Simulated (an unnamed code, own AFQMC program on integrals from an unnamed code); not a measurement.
**SbH₃+ (doublet): AFQMC on the coupled-cluster ladder at scale of all distances = 1.784, def2-SVP**

How near does AFQMC come to the top of the ladder for SbH₃+ (doublet)?

The runs use the unnamed code, Gaussian basis, and an in-house AFQMC program on its integrals; all values are calculated; def2-SVP, frozen cores.

Plan: PBE (unrestricted); r2SCAN (unrestricted); PBE0 (unrestricted); B3LYP (unrestricted); wB97M-V (unrestricted); B2PLYP (unrestricted); CCSD(T) on ROHF; CCSDT(Q) on ROHF; Phaseless AFQMC, CISD trial on ROHF; Phaseless AFQMC, single-determinant trial on ROHF; CCSD(T) on UHF; CCSDT(Q) on UHF; Phaseless AFQMC, CISD trial on UHF; Phaseless AFQMC, single-determinant trial on UHF; Phaseless AFQMC, CID trial on UHF.

6 further runs of the same task are left out: 1 for a known fault of the program, 5 that didn't finish. Runs told in other sessions of the task aren't counted.

**1. The geometry**

The geometry derives from a PBE0/def2-TZVP stationary point (not a proven minimum). All distances are scaled together. No spin-orbit coupling is included. Elements past krypton take def2 core potentials.

4 atoms, charge 1, spin multiplicity 2.

Atoms are counted from 1 here; the program's logs count them from 0.

No contacts short enough for the rule that draws bonds.

**2. PBE (unrestricted)**

in.yaml reads:

```yaml
crystal:
  periodic: [false, false, false]
  atoms:
    - {symbol: Sb, position_ang: [0.000065, -0.000028, -0.023128]}
    - {symbol: H, position_ang: [2.831713, 0.024060, 0.939194]}
    - {symbol: H, position_ang: [-1.439599, 2.444271, 0.924315]}
    - {symbol: H, position_ang: [-1.399913, -2.464918, 0.930423]}
basis:
  gaussian: {orbitals: def2-SVP}
total_charge: 1
magnetization: {spin_polarized: true, initial_magnetization: 1}
hamiltonian: {xc: {name: PBE}}
output: {orbitals: {seedname: orbitals}}
```

The run is started by

```
> dft run in.yaml --threads 1 --pin off --events-out ev --progress --plain --max-ram 1382MiB
```

Log:

```text
Functional definition: PBE
  name "PBE"
  cite "Perdew, Burke & Ernzerhof, Phys. Rev. Lett. 77, 3865 (1996) doi:10.1103/PhysRevLett.77.3865"
  parent pbe
  parameter kappa = 0.804
  parameter beta = 0.06672455060314922
  exchange = pbe_x(kappa = kappa, mu = beta*pi^2/3)
  correlation = pbe_c(beta = beta)
490 factors; their error is unknown
mean field evaluation 1: about -6567.7236 eV, gradient 9.1e0 eV
mean field evaluation 2: about -6556.1631 eV, gradient 2.6e1 eV
mean field evaluation 4: about -6567.0557 eV, gradient 1.1e1 eV
mean field evaluation 8: about -6569.1800 eV, gradient 1.5e-1 eV
mean field evaluation 16: about -6569.1762 eV, gradient 8.9e-6 eV
mean field evaluation 32: about -6569.1832 eV, gradient 1.7e-3 eV
mean field evaluation 64: about -6568.4458 eV, gradient 4.6e0 eV
mean field evaluation 96: about -6568.3719 eV, gradient 2.9e0 eV
mean field evaluation 128: about -6569.1762 eV, gradient 2.7e-6 eV
mean field evaluation 160: about -6569.1385 eV, gradient 4.2e-1 eV
mean field evaluation 192: about -6568.8390 eV, gradient 2.6e0 eV
mean field evaluation 224: about -6568.8537 eV, gradient 2.0e0 eV
mean field -6569.18316490 eV, -241.4130285576 hartree, gradient 3.3e-6 eV, S^2 2.161451; 19 other end points of the search recorded, 0 dependent functions left out
reference -6569.18320242 eV, -241.4130299367 hartree; 13, 12 occupied and 28, 29 virtual orbitals, 490 factors
Total energy: -6569.18320242 eV, -241.4130299367 hartree
```

Wall time 11 s (1 thread of Arm Neoverse V1, shared host).

From the report: ⟨S²⟩ of the determinant 2.161 (pure doublet: 0.75). The determinant of PBE (⟨S²⟩ 2.16) is far from a pure spin state, so its energy mixes those of several spin states; that is harmless only where they are near-degenerate.

**3. r2SCAN (unrestricted)**

in.yaml: that of step 2 with these lines changed.

```diff
@@ -11,3 +11,2 @@
 magnetization: {spin_polarized: true, initial_magnetization: 1}
-hamiltonian: {xc: {name: PBE}}
-output: {orbitals: {seedname: orbitals}}
+hamiltonian: {xc: {name: r2SCAN}}
```

The command is unchanged.

Log, cut to the lines that bear on the results:

```text
Functional definition: r2SCAN
  name "r2SCAN"
  cite "Furness, Kaplan, Ning, Perdew & Sun, J. Phys. Chem. Lett. 11, 8208 (2020) doi:10.1021/acs.jpclett.0c02405"
  cite "Furness, Kaplan, Ning, Perdew & Sun, J. Phys. Chem. Lett. 11, 9248 (2020) doi:10.1021/acs.jpclett.0c03077"
  parent r2scan
[...]
490 factors; their error is unknown
[...]
mean field -6571.85262055 eV, -241.5111292435 hartree, gradient 8.7e-6 eV, S^2 2.016956; 12 other end points of the search recorded, 0 dependent functions left out
reference -6571.85263397 eV, -241.5111297366 hartree; 13, 12 occupied and 28, 29 virtual orbitals, 490 factors
Total energy: -6571.85263397 eV, -241.5111297366 hartree
```

It took 17 s on 1 thread of Arm Neoverse V1, shared host.

From the report: ⟨S²⟩ of the determinant 2.017 (pure doublet: 0.75). The determinant of r2SCAN (⟨S²⟩ 2.02) is far from a pure spin state, so its energy mixes those of several spin states; that is harmless only where they are near-degenerate.

**4. PBE0 (unrestricted)**

in.yaml: that of step 3 with these lines changed.

```diff
@@ -11,2 +11,3 @@
 magnetization: {spin_polarized: true, initial_magnetization: 1}
-hamiltonian: {xc: {name: r2SCAN}}
+hamiltonian: {xc: {name: PBE0}}
+output: {orbitals: {seedname: orbitals}}
```

Same command.

Log, cut to the lines that bear on the results:

```text
Functional definition: PBE0
  name "PBE0"
  cite "Adamo & Barone, J. Chem. Phys. 110, 6158 (1999) doi:10.1063/1.478522"
  cite "Perdew, Burke & Ernzerhof, Phys. Rev. Lett. 77, 3865 (1996) doi:10.1103/PhysRevLett.77.3865"
  parent pbe
[...]
487 factors; integrals over basis functions are off by at most 2.6e-4 eV
[...]
mean field -6569.37030090 eV, -241.4199056788 hartree, gradient 6.9e-6 eV, S^2 2.360855; 13 other end points of the search recorded, 0 dependent functions left out
reference -6569.37033053 eV, -241.4199067678 hartree; 13, 12 occupied and 28, 29 virtual orbitals, 487 factors
Total energy: -6569.37033053 eV, -241.4199067678 hartree
```

Run time: 8 s. Hardware: 1 thread of Arm Neoverse V1, shared host.

From the report: ⟨S²⟩ of the determinant 2.361 (pure doublet: 0.75). The determinant of PBE0 (⟨S²⟩ 2.36) is far from a pure spin state, so its energy mixes those of several spin states; that is harmless only where they are near-degenerate.

**5. B3LYP (unrestricted)**

in.yaml: that of step 4 with these lines changed.

```diff
@@ -11,3 +11,2 @@
 magnetization: {spin_polarized: true, initial_magnetization: 1}
-hamiltonian: {xc: {name: PBE0}}
-output: {orbitals: {seedname: orbitals}}
+hamiltonian: {xc: {name: B3LYP}}
```

Launched as before.

Log, cut to the lines that bear on the results:

```text
Functional definition: B3LYP
  name "B3LYP"
  cite "Stephens, Devlin, Chabalowski & Frisch, J. Phys. Chem. 98, 11623 (1994) doi:10.1021/j100096a001"
  cite "Becke, Phys. Rev. A 38, 3098 (1988) doi:10.1103/PhysRevA.38.3098"
  cite "Lee, Yang & Parr, Phys. Rev. B 37, 785 (1988) doi:10.1103/PhysRevB.37.785"
  cite "Vosko, Wilk & Nusair, Can. J. Phys. 58, 1200 (1980) doi:10.1139/p80-159"
[...]
487 factors; integrals over basis functions are off by at most 2.6e-4 eV
[...]
mean field -6571.72185482 eV, -241.5063236914 hartree, gradient 6.9e-6 eV, S^2 1.984909; 11 other end points of the search recorded, 0 dependent functions left out
reference -6571.72210416 eV, -241.5063328545 hartree; 13, 12 occupied and 28, 29 virtual orbitals, 487 factors
Total energy: -6571.72210416 eV, -241.5063328545 hartree
```

Wall time 9 s (1 thread of Arm Neoverse V1, shared host).

From the report: ⟨S²⟩ of the determinant 1.985 (pure doublet: 0.75). The determinant of B3LYP (⟨S²⟩ 1.98) is far from a pure spin state, so its energy mixes those of several spin states; that is harmless only where they are near-degenerate.

**6. wB97M-V (unrestricted)**

in.yaml: that of step 5 with these lines changed.

```diff
@@ -11,2 +11,3 @@
 magnetization: {spin_polarized: true, initial_magnetization: 1}
-hamiltonian: {xc: {name: B3LYP}}
+hamiltonian: {xc: {name: wB97M-V}}
+output: {orbitals: {seedname: orbitals}}
```

Same command.

Log, cut to the lines that bear on the results:

```text
Functional definition: wB97M-V
  name "wB97M-V"
  cite "Mardirossian & Head-Gordon, J. Chem. Phys. 144, 214110 (2016) doi:10.1063/1.4952647"
  cite "Becke, J. Chem. Phys. 107, 8554 (1997) doi:10.1063/1.475007"
  cite "Vydrov & Van Voorhis, J. Chem. Phys. 133, 244103 (2010) doi:10.1063/1.3521275"
  # Of w^i u^j: cxij and so on, Table III.
[...]
  gx(w, u) = 1 - cx + cx01*u + cx10*w
  gss(w, u) = css00 + css04*u^4 + css10*w + css20*w^2 + css43*w^4*u^3
  gos(w, u) = cos00 + cos10*w + (cos20 + cos21*u)*w^2 + (cos60 + cos61*u)*w^6
[...]
      + integral(e_c_pw_mod_opposite_spin*gos(b97_w_opposite, b97_u_opposite)) + vv10(b, c)
487 factors; integrals over basis functions are off by at most 2.6e-4 eV
136 factors; integrals over basis functions are off by at most 1.7e-5 eV
[...]
mean field -6567.55258840 eV, -241.3531059765 hartree, gradient 2.8e-6 eV, S^2 2.202287; 12 other end points of the search recorded, 0 dependent functions left out
reference -6567.55262677 eV, -241.3531073867 hartree; 13, 12 occupied and 28, 29 virtual orbitals, 487 factors
Total energy: -6567.55262677 eV, -241.3531073867 hartree
```

Wall time 53 s (1 thread of Arm Neoverse V1, shared host).

From the report: ⟨S²⟩ of the determinant 2.202 (pure doublet: 0.75). The determinant of wB97M-V (⟨S²⟩ 2.20) is far from a pure spin state, so its energy mixes those of several spin states; that is harmless only where they are near-degenerate.

**7. B2PLYP (unrestricted)**

in.yaml: that of step 6 with these lines changed.

```diff
@@ -11,3 +11,3 @@
 magnetization: {spin_polarized: true, initial_magnetization: 1}
-hamiltonian: {xc: {name: wB97M-V}}
-output: {orbitals: {seedname: orbitals}}
+hamiltonian: {xc: {name: B2PLYP}}
+correlation: {electrons: outside_noble_gas}
```

The command is unchanged.

Log, cut to the lines that bear on the results:

```text
Functional definition: B2PLYP
  name "B2PLYP"
  cite "Grimme, J. Chem. Phys. 124, 034108 (2006) doi:10.1063/1.2148954"
  cite "Becke, Phys. Rev. A 38, 3098 (1988) doi:10.1103/PhysRevA.38.3098"
  cite "Lee, Yang & Parr, Phys. Rev. B 37, 785 (1988) doi:10.1103/PhysRevB.37.785"
[...]
487 factors; integrals over basis functions are off by at most 2.6e-4 eV
[...]
mean field -6560.97113603 eV, -241.1112420630 hartree, gradient 2.5e-6 eV, S^2 2.322686; 12 other end points of the search recorded, 0 dependent functions left out
9 core orbitals not correlated: weight in the atoms' cores, before any rotation towards them, 1.000 or more for the frozen orbitals, at most 0.000 for the correlated occupied ones
reference -6560.97130071 eV, -241.1112481149 hartree; 4, 3 occupied and 28, 29 virtual orbitals, 487 factors
second order -1.49809771 eV of doubles, -0.00000000 eV of singles
Total energy: -6561.37578709 eV, -241.1261127152 hartree
```

Wall time 9 s (1 thread of Arm Neoverse V1, shared host).

From the report: ⟨S²⟩ of the determinant 2.323 (pure doublet: 0.75). The determinant of B2PLYP (⟨S²⟩ 2.32) is far from a pure spin state, so its energy mixes those of several spin states; that is harmless only where they are near-degenerate.

**8. CCSD(T) on ROHF**

in.yaml: that of step 7 with these lines changed.

```diff
@@ -10,4 +10,3 @@
 total_charge: 1
-magnetization: {spin_polarized: true, initial_magnetization: 1}
-hamiltonian: {xc: {name: B2PLYP}}
-correlation: {electrons: outside_noble_gas}
+magnetization: {spin_polarized: false, initial_magnetization: 1}
+correlation: {method: ccsd_t, electrons: outside_noble_gas, hamiltonian_folder: ham}
```

The command is unchanged.

Log, cut to the lines that bear on the results:

```text
Functional definition: HF
  name "HF"
  cite "Fock, Z. Phys. 61, 126 (1930) doi:10.1007/BF01340294"
  parent pbe
[...]
487 factors; integrals over basis functions are off by at most 2.6e-4 eV
[...]
mean field -6539.41604056 eV, -240.3191069153 hartree, gradient 5.6e-6 eV, S^2 0.750000; 11 other end points of the search recorded, 0 dependent functions left out
[...]
determinant -6539.41604056 eV, -240.3191069153 hartree, with singles and doubles -6544.94485926 eV, -240.5222872549 hartree
determinant -6538.19978833 eV, -240.2744104703 hartree, with singles and doubles -6544.81847235 eV, -240.5176426215 hartree
determinant -6538.05759457 eV, -240.2691849458 hartree, with singles and doubles -6544.67583306 eV, -240.5124007243 hartree
determinant -6537.45177223 eV, -240.2469213855 hartree, with singles and doubles -6544.53045629 eV, -240.5070582265 hartree
[...]
determinant -6538.05759457 eV, -240.2691849458 hartree, with singles and doubles -6544.77198099 eV, -240.5159340956 hartree
determinant -6537.45177223 eV, -240.2469213855 hartree, with singles and doubles -6544.74345408 eV, -240.5148857509 hartree
determinant -6537.23270013 eV, -240.2388706343 hartree, with singles and doubles -6544.65568331 eV, -240.5116602347 hartree
[...]
unrestricted determinant -6543.37633028 eV, -240.4646448781 hartree, S^2 2.6071
9 core orbitals not correlated: weight in the atoms' cores, before any rotation towards them, 1.000 or more for the frozen orbitals, at most 0.000 for the correlated occupied ones
reference -6539.41604056 eV, -240.3191069153 hartree; 4, 3 occupied and 28, 29 virtual orbitals, 487 factors
second order -3.38051547 eV of doubles, -0.00370076 eV of singles
cycle   1  -5.52417536 eV  change   -4.1e-6 eV  update   8.2e-6
[...]
cycle   4  -5.52418301 eV  change    2.4e-6 eV  update   5.1e-6
perturbative correction -0.33775269 eV, -0.0124121825 hartree
Total energy: -6545.27797627 eV, -240.5345290791 hartree
```

Run time: 7 s. Hardware: 1 thread of Arm Neoverse V1, shared host.

From the report: correlation -5.8619 eV; T1 0.123; largest double amplitude 0.29.

This run also writes the integrals to the folder ham.

**9. CCSDT(Q) on ROHF**

in.yaml: that of step 8 with these lines changed.

```diff
@@ -11,2 +11,2 @@
 magnetization: {spin_polarized: false, initial_magnetization: 1}
-correlation: {method: ccsd_t, electrons: outside_noble_gas, hamiltonian_folder: ham}
+correlation: {method: ccsdt_q, electrons: outside_noble_gas}
```

Same command.

Log, cut to the lines that bear on the results:

```text
Functional definition: HF
  name "HF"
  cite "Fock, Z. Phys. 61, 126 (1930) doi:10.1007/BF01340294"
  parent pbe
[...]
837 factors; integrals over basis functions are off by at most 6.9e-8 eV
[...]
mean field -6539.41605120 eV, -240.3191073063 hartree, gradient 6.5e-6 eV, S^2 0.750000; 11 other end points of the search recorded, 0 dependent functions left out
[...]
determinant -6539.41605120 eV, -240.3191073063 hartree, with singles and doubles -6544.94486998 eV, -240.5222876489 hartree
determinant -6538.19979605 eV, -240.2744107537 hartree, with singles and doubles -6544.81846910 eV, -240.5176425020 hartree
determinant -6538.05760023 eV, -240.2691851540 hartree, with singles and doubles -6544.67583357 eV, -240.5124007430 hartree
determinant -6537.45178109 eV, -240.2469217113 hartree, with singles and doubles -6544.53047201 eV, -240.5070588043 hartree
[...]
determinant -6537.45178109 eV, -240.2469217113 hartree, with singles and doubles -6544.74345021 eV, -240.5148856087 hartree
determinant -6537.23270666 eV, -240.2388708741 hartree, with singles and doubles -6544.65570506 eV, -240.5116610339 hartree
[...]
unrestricted determinant -6543.37636447 eV, -240.4646461345 hartree, S^2 2.6071
9 core orbitals not correlated: weight in the atoms' cores, before any rotation towards them, 1.000 or more for the frozen orbitals, at most 0.000 for the correlated occupied ones
reference -6539.41605120 eV, -240.3191073063 hartree; 4, 3 occupied and 28, 29 virtual orbitals, 837 factors
second order -3.38055321 eV of doubles, -0.00370075 eV of singles
cycle   1  -4.23627051 eV  change   -8.5e-1 eV  update   1.9e-1
[...]
cycle  12  -5.97825411 eV  change   -9.7e-8 eV  update   9.6e-8
perturbative correction 0.08506469 eV, 0.0031260698 hartree
WARN: these amplitudes may be one of several solutions (largest doubles amplitude 0.68, level shift 0.00 eV)
Total energy: -6545.30924062 eV, -240.5356780230 hartree
```

Run time: 45 s. Hardware: 1 thread of Arm Neoverse V1, shared host.

From the report: correlation -5.8932 eV; T1 0.198; largest double amplitude 0.68. The report flags that the cluster equations may have other roots.

**10. Phaseless AFQMC, CISD trial on ROHF**

It reads the integrals that the CCSD(T) run on this determinant wrote.

The run is started by

```
> afqmc ham --method phaseless --trial cisd --walkers 60 --populations 1 --least-time 40 --time-step 0.005 --steps-per-block 50 --equilibration-blocks 40 --max-blocks 300 --target-error 0.00064 --factor-cut 1e-05 --start spin_pure --seed 921 --release-times 0.24,0.51,0.99,1.62,2.4 --release-step 0.03 --release-every 4 --taylor-order 6
```

Log:

```text
orbitals 32  electrons 4 3  factors 197 of 487
reference energy -240.31910692 Eh
CCSD correlation -0.20301029 Eh in 124 cycles, weight of the determinant in the CISD state 0.5299
energy of the start -240.522117 Eh
 block  time / (1/Eh)  mean weight  energy / Eh
     1     0.250  0.9997  -240.518194
     2     0.500  0.9997  -240.517139
     3     0.750  0.9993  -240.515761
     4     1.000  1.0007  -240.513212
     5     1.250  0.9997  -240.514689
     6     1.500  0.9987  -240.514239
     7     1.750  1.0020  -240.516537
     8     2.000  1.0009  -240.517281
     9     2.250  1.0001  -240.517451
    10     2.500  1.0005  -240.520169
    17     4.250  0.9989  -240.520471
    25     6.250  1.0002  -240.527916
    33     8.250  1.0003  -240.511855
    41    10.250  1.0003  -240.513261
    49    12.250  0.9999  -240.513160
    57    14.250  0.9993  -240.516491
    65    16.250  0.9998  -240.524177
    73    18.250  0.9996  -240.532992
    81    20.250  0.9996  -240.533704
    89    22.250  0.9962  -240.444996
    97    24.250  1.0010  -240.519987
   105    26.250  1.0008  -240.532332
   113    28.250  0.9993  -240.513365
   121    30.250  1.0005  -240.522188
   129    32.250  1.0000  -240.522921
   137    34.250  1.0023  -240.505964
   145    36.250  1.0004  -240.522414
   153    38.250  0.9995  -240.524608
   161    40.250  0.9990  -240.536118
   169    42.250  0.9996  -240.534389
   177    44.250  1.0003  -240.521467
   185    46.250  1.0007  -240.510863
   193    48.250  0.9995  -240.517504
   201    50.250  0.9993  -240.502203
   209    52.250  1.0012  -240.516254
   217    54.250  0.9964  -240.512500
   225    56.250  1.0001  -240.530267
   233    58.250  0.9982  -240.524404
   241    60.250  1.0012  -240.524040
   249    62.250  1.0011  -240.513039
   257    64.250  1.0003  -240.525879
   265    66.250  1.0012  -240.520384
   273    68.250  1.0024  -240.514276
   281    70.250  0.9999  -240.516972
   289    72.250  0.9998  -240.522218
   297    74.250  0.9989  -240.512800
   305    76.250  1.0019  -240.509636
   313    78.250  0.9991  -240.533165
   321    80.250  0.9977  -240.526330
   329    82.250  1.0004  -240.518342
   337    84.250  0.9994  -240.542843
blocks merged  error / Eh  count
     1  0.000549  300
     2  0.000653  150
     4  0.000794  75
     8  0.000883  37
    16  0.001021  18
    32  0.001301  9
released: time / (1/Eh)  energy / Eh  error  mean overlap
  0.24  -240.523114  0.001342  0.9992
  0.51  -240.524003  0.001101  1.0024
  0.99  -240.526731  0.001247  1.0012
  1.62  -240.528627  0.001729  0.9930
  2.40  -240.529518  0.001595  0.9936
energy -240.522225 +/- 0.001021 Eh
```

Energy -6544.9432 ± 0.0278 eV. Caveats: constraint bias not in the error; error above the target. The error still grows with block length (0.0240 to 0.0354 eV), so the bar may be too small.

**11. Phaseless AFQMC, single-determinant trial on ROHF**

It reads the integrals that the CCSD(T) run on this determinant wrote.

The run is started by

```
> afqmc ham --method phaseless --trial hf --walkers 120 --populations 1 --least-time 40 --time-step 0.005 --steps-per-block 20 --equilibration-blocks 160 --max-blocks 600 --target-error 0.0019200000000000003 --factor-cut 1e-05 --start spin_pure --seed 8408 --taylor-order 6
```

Log:

```text
orbitals 32  electrons 4 3  factors 197 of 487
reference energy -240.31910692 Eh
CCSD correlation -0.20301029 Eh in 124 cycles, weight of the determinant in the CISD state 0.5299
energy of the start -240.319107 Eh
 block  time / (1/Eh)  mean weight  energy / Eh
     1     0.100  0.9999  -240.332622
     2     0.200  1.0002  -240.343512
     3     0.300  1.0003  -240.356479
     4     0.400  1.0002  -240.368081
     5     0.500  1.0004  -240.373789
     6     0.600  1.0004  -240.376373
     7     0.700  1.0014  -240.386756
     8     0.800  1.0003  -240.391937
     9     0.900  0.9989  -240.401200
    10     1.000  1.0003  -240.405567
    20     2.000  0.9989  -240.449301
    39     3.900  1.0010  -240.488173
    58     5.800  0.9997  -240.471009
    77     7.700  0.9998  -240.471631
    96     9.600  0.9998  -240.482849
   115    11.500  0.9997  -240.469156
   134    13.400  1.0007  -240.538455
   153    15.300  0.9993  -240.504789
   172    17.200  1.0007  -240.505496
   191    19.100  1.0000  -240.475577
   210    21.000  1.0010  -240.512516
   229    22.900  1.0021  -240.505566
   248    24.800  1.0030  -240.526873
   267    26.700  1.0014  -240.464676
   286    28.600  0.9985  -240.479280
   305    30.500  0.9992  -240.497122
   324    32.400  1.0013  -240.476383
   343    34.300  1.0010  -240.512721
   362    36.200  1.0006  -240.508532
   381    38.100  0.9994  -240.466677
   400    40.000  0.9986  -240.493080
   419    41.900  1.0006  -240.489145
   438    43.800  1.0001  -240.477581
   457    45.700  1.0002  -240.511413
   476    47.600  0.9989  -240.495674
   495    49.500  1.0003  -240.471836
   514    51.400  0.9993  -240.440292
   533    53.300  0.9982  -240.457417
   552    55.200  0.9991  -240.481149
   571    57.100  1.0022  -240.490014
   590    59.000  1.0006  -240.493439
   609    60.900  1.0014  -240.518138
   628    62.800  1.0019  -240.543306
   647    64.700  0.9993  -240.518657
   666    66.600  1.0008  -240.509759
   685    68.500  1.0020  -240.487147
   704    70.400  0.9939  -240.700044
   723    72.300  0.9995  -240.480711
   742    74.200  1.0004  -240.477161
blocks merged  error / Eh  count
     1  0.001236  600
     2  0.001634  300
     4  0.002106  150
     8  0.002679  75
    16  0.003401  37
    32  0.004167  18
    64  0.003734  9
energy -240.494346 +/- 0.004167 Eh
```

Energy -6544.1845 ± 0.1134 eV. Caveats: constraint bias not in the error; error above the target.

[end of part 1 of 2]
